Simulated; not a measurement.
# BaTiS3: from the listed structure to its properties

Aim: for BaTiS3, find the equilibrium cell.

Program: an electronic-structure code. Level of theory: DFT PBE, scalar-relativistic, plane waves, PAW. These are calculated values, not measurements.

**What was measured.**

At room temperature $\mathrm{BaTiS_3}$ is a hexagonal semiconductor with space group $P6_3cm$ (no. 185). Synchrotron single-crystal X-ray diffraction on a platelet grown by chemical vapor transport, refined as a merohedral twin, gives $a = b = 11.671 \pm 0.002$ Å, $c = 5.833 \pm 0.002$ Å along the chains, and a cell volume of $688.1 \pm 0.3$ Å$^3$ [1]. Needle-shaped crystals show no substantial structural difference [1]; their lattice constants depart from those of the platelet by less than 0.02 Å.

This is not the low-temperature structure. On cooling, the platelet was refined first in $P3c1$, with $a$ doubled, and then in $P2_1$ [1]. A zero-kelvin calculation in the $P6_3cm$ cell therefore describes a phase that is observed only at higher temperature.

Polarized Raman scattering from a platelet at room temperature, excited at 532 nm, shows $E_2$ modes at 90 and 183 cm$^{-1}$, an $E_1$ mode at 185 cm$^{-1}$ (also given as 187 cm$^{-1}$) and an $A_1$ mode at 385 cm$^{-1}$ [1]. The middle two lie so close together that they are best matched to calculated modes by symmetry.

Scanning tunnelling spectroscopy on a freshly cleaved surface at room temperature gives a gap of about 0.3 eV, read from $dI/dV$ spectra and reported to be consistent with optical absorption [1].

Sources

[1] "Unconventional Charge-density-wave Order in a Dilute d-band Semiconductor" (2022, arXiv:2207.11622)

The values used for the comparison:

From “Unconventional Charge-density-wave Order in a Dilute d-band Semiconductor”, 2022, arxiv:2207.11622, for a bulk crystal of BaTiS3 at 300 K: lattice constant a 11.671 ± 0.002 Å; lattice constant c 5.833 ± 0.002 Å.

How close the calculation comes is told below.

### 1 The system as given

Symmetry: P6_3cm, No. 185, hexagonal system. Conventional cell: a = 11.671 Å, b = 11.671 Å, c = 5.833 Å, α = 90.00°, β = 90.00°, γ = 120.00°. Ba (site symmetry m) is surrounded by 12 S at 3.28 to 3.76 Å. Ti (site symmetry 3) has 6 S at 2.34 to 2.51 Å as nearest neighbours. Ti (site symmetry 3m) is surrounded by 6 S at 2.33 to 2.53 Å. S (site symmetry m) has 2 Ti at 2.33 to 2.53 Å and 3 Ba at 3.28 to 3.39 Å as nearest neighbours. Around S (site symmetry 1) lie 2 Ti at 2.34 to 2.51 Å and 3 Ba at 3.34 to 3.38 Å.

As a file:

```
CELL_PARAMETERS angstrom
11.67100 0.00000 0.00000
-5.83550 10.10738 0.00000
0.00000 0.00000 5.83300
ATOMIC_POSITIONS crystal
Ba 0.66577 0.00000 0.25690
Ba 0.66577 0.66577 0.75690
Ba 0.00000 0.66577 0.25690
Ba 0.33423 0.00000 0.75690
Ba 0.33423 0.33423 0.25690
Ba 0.00000 0.33423 0.75690
Ti 0.66667 0.33333 0.06680
Ti 0.33333 0.66667 0.56680
Ti 0.33333 0.66667 0.06680
Ti 0.66667 0.33333 0.56680
Ti 0.00000 0.00000 0.92870
Ti 0.00000 0.00000 0.42870
S 0.83416 0.00000 0.70750
S 0.83416 0.83416 0.20750
S 0.00000 0.83416 0.70750
S 0.16584 0.00000 0.20750
S 0.16584 0.16584 0.70750
S 0.00000 0.16584 0.20750
S 0.83207 0.33219 0.29190
S 0.49988 0.83207 0.79190
S 0.66781 0.49988 0.29190
S 0.16793 0.66781 0.79190
S 0.50012 0.16793 0.29190
S 0.33219 0.50012 0.79190
S 0.33219 0.83207 0.29190
S 0.83207 0.49988 0.79190
S 0.49988 0.66781 0.29190
S 0.66781 0.16793 0.79190
S 0.16793 0.50012 0.29190
S 0.50012 0.33219 0.79190
```

### 2 Quick check of gap, pressure and forces

input.yaml reads:

```yaml
crystal:
  lattice:
    - [11.671, 0.0, 0.0]
    - [-5.8355, 10.10738249, 0.0]
    - [0.0, 0.0, 5.833]
  atoms:
    - { symbol: Ba, position: [0.66577, 0.0, 0.2569] }
    - { symbol: Ba, position: [0.66577, 0.66577, 0.7569] }
    - { symbol: Ba, position: [0.0, 0.66577, 0.2569] }
    - { symbol: Ba, position: [0.33423, 0.0, 0.7569] }
    - { symbol: Ba, position: [0.33423, 0.33423, 0.2569] }
    - { symbol: Ba, position: [0.0, 0.33423, 0.7569] }
    - { symbol: Ti, position: [0.66666667, 0.33333333, 0.0668] }
    - { symbol: Ti, position: [0.33333333, 0.66666667, 0.5668] }
    - { symbol: Ti, position: [0.33333333, 0.66666667, 0.0668] }
    - { symbol: Ti, position: [0.66666667, 0.33333333, 0.5668] }
    - { symbol: Ti, position: [0.0, 0.0, 0.9287] }
    - { symbol: Ti, position: [0.0, 0.0, 0.4287] }
    - { symbol: S, position: [0.83416, 0.0, 0.7075] }
    - { symbol: S, position: [0.83416, 0.83416, 0.2075] }
    - { symbol: S, position: [0.0, 0.83416, 0.7075] }
    - { symbol: S, position: [0.16584, 0.0, 0.2075] }
    - { symbol: S, position: [0.16584, 0.16584, 0.7075] }
    - { symbol: S, position: [0.0, 0.16584, 0.2075] }
    - { symbol: S, position: [0.83207, 0.33219, 0.2919] }
    - { symbol: S, position: [0.49988, 0.83207, 0.7919] }
    - { symbol: S, position: [0.66781, 0.49988, 0.2919] }
    - { symbol: S, position: [0.16793, 0.66781, 0.7919] }
    - { symbol: S, position: [0.50012, 0.16793, 0.2919] }
    - { symbol: S, position: [0.33219, 0.50012, 0.7919] }
    - { symbol: S, position: [0.33219, 0.83207, 0.2919] }
    - { symbol: S, position: [0.83207, 0.49988, 0.7919] }
    - { symbol: S, position: [0.49988, 0.66781, 0.2919] }
    - { symbol: S, position: [0.66781, 0.16793, 0.7919] }
    - { symbol: S, position: [0.16793, 0.50012, 0.2919] }
    - { symbol: S, position: [0.50012, 0.33219, 0.7919] }
basis:
  ecutwfc: 420
kpoints:
  mp_grid: { grid: [3, 3, 4] }
hamiltonian:
  xc: pbe
scf:
  occupations: { method: gaussian, width: 0.1 }
output:
  forces: true
  stress: true
  eigenvalues: true
```

Run with:

```console
dft run input.yaml --threads 8 --pin off --max-ram 22528MiB --backend cpu --events-out ev --progress --plain --runs-dir out
```

What it wrote, cut to the lines that bear on the results:

```text
Warning: RAYON_NUM_THREADS=8 ignored (pool sized by the plan → 8); use --threads N
[...]
Pseudopotentials: kind: paw
Pseudopotential: Ba, paw, valence charge 10, recommended cutoff 420 eV (normal), Ba.paw
Pseudopotential: Ti, paw, valence charge 12, recommended cutoff 420 eV (normal), Ti.paw
Pseudopotential: S, paw, valence charge 6, recommended cutoff 420 eV (normal), S.paw
Functional definition: PBE
[...]
Crystal: 30 atoms, lattice volume = 688.080 Å³
Basis set: ecut = 420 eV, 13489 PW (Γ), exchange–correlation on 160×160×80 points (8 copies of the dense FFT grid, shifted against one another)
Bands: 150, of which v1, the nominal top of the filled ones, is band 120 counted from 1 (119 counted from 0)
[...]
Entropy (-TS):   -0.004473 eV (-0.149 meV/atom)
Fermi energy:    8.050471 eV
[...]
--- Forces (eV/Å), atoms counted from 1 ---
  atom   1  Ba     0.00661048     0.00000000     0.00905059
  atom   2  Ba     0.00330524     0.00572484     0.00905059
  atom   3  Ba    -0.00330524     0.00572484     0.00905059
  atom   4  Ba    -0.00661048     0.00000000     0.00905059
  atom   5  Ba    -0.00330524    -0.00572484     0.00905059
  atom   6  Ba     0.00330524    -0.00572484     0.00905059
  atom   7  Ti     0.00000000     0.00000000     0.13997260
  atom   8  Ti    -0.00000000     0.00000000     0.13997260
[...]
--- Stress (GPa, compression-positive) ---
        1.588344       0.000000       0.000000
        0.000000       1.588344       0.000000
        0.000000       0.000000       1.397957
  P = ⅓ Tr σ = 1.5249 GPa (15.249 kbar)
--- Band table (eV; the first three rows and the last of 9) ---
[...]
```

Wall time 17 s (8 threads of AMD EPYC 7R43 (Zen 3), shared host); peak memory 3.7 GiB.

Read-out: pressure 1.5 GPa, largest force 0.20 eV/Å, gap on this mesh 0.03 eV. By this gap the next run takes a mesh of 6×6×6.

[end of part 1 of 3]
